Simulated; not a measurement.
# S⁺ in [Ne] 3s2 3p3: an all-electron calculation

What are the levels of the sulfur ion S+, how large are its shells, and how does its energy divide?

Method: scalar-relativistic Kohn-Sham, PBE, spin-polarised, spherical densities, finite nucleus; open shells are filled with parallel spins first. Code: a radial shooting solver on a logarithmic mesh, Libxc functionals.

**1. The system**

- element: sulfur (Z = 16)
- charge: +1
- electrons: 15
- configuration: [Ne] 3s2 3p3
- nuclear rms radius: 3.2611 fm

Outer shells as boxes (Hund's rule):

S⁺
```
[Ne] core
3s [↑↓]
3p [↑ ][↑ ][↑ ]
```

**2. The run**

The run's settings:

```text
Z 16
configuration [Ne] 3s2 3p3 4s0 3d0
relativity scalar-relativistic
functional pbe,pbe
spin polarised
nucleus finite rms 3.2611 fm
c 137.035999084
```

Launch:

```console
$ python run_ks.py task.json out
```

All runs below come from this command, one after another.

What does the calculation give?

As calculated:

| quantity | value |
| --- | --- |
| total energy | -398.70083 hartree |
| exchange-correlation share of it | 6.33 % |
| −T/E | 1.0039 |
| highest occupied level | 3p up, -17.909 eV |
| most extended occupied level | 3p up, <r> = 1.87 bohr |
| radius at density 0.001 e/bohr³ | 3.67 bohr |
| maxima of the radial density | 3 |
| ionisation energy, NIST | 23.338 (exp.) eV |

The radial density shows 3 maxima for 3 occupied principal shells. −T/E is 1.004: with relativity the kinetic term as defined here no longer equals −E. The top level binds by 17.909 eV, 77 % of the NIST ionisation energy of 23.338 eV; the potential of a semilocal functional falls off too fast, so its top eigenvalue is too shallow. Open shells are spherical and high-spin; term and fine-structure splittings are not resolved.

**Sources of the measured values.**

From NIST: ionisation energy of S⁺ 23.3379 eV.

The run behind this took 0.13 s on one thread (processor not recorded).
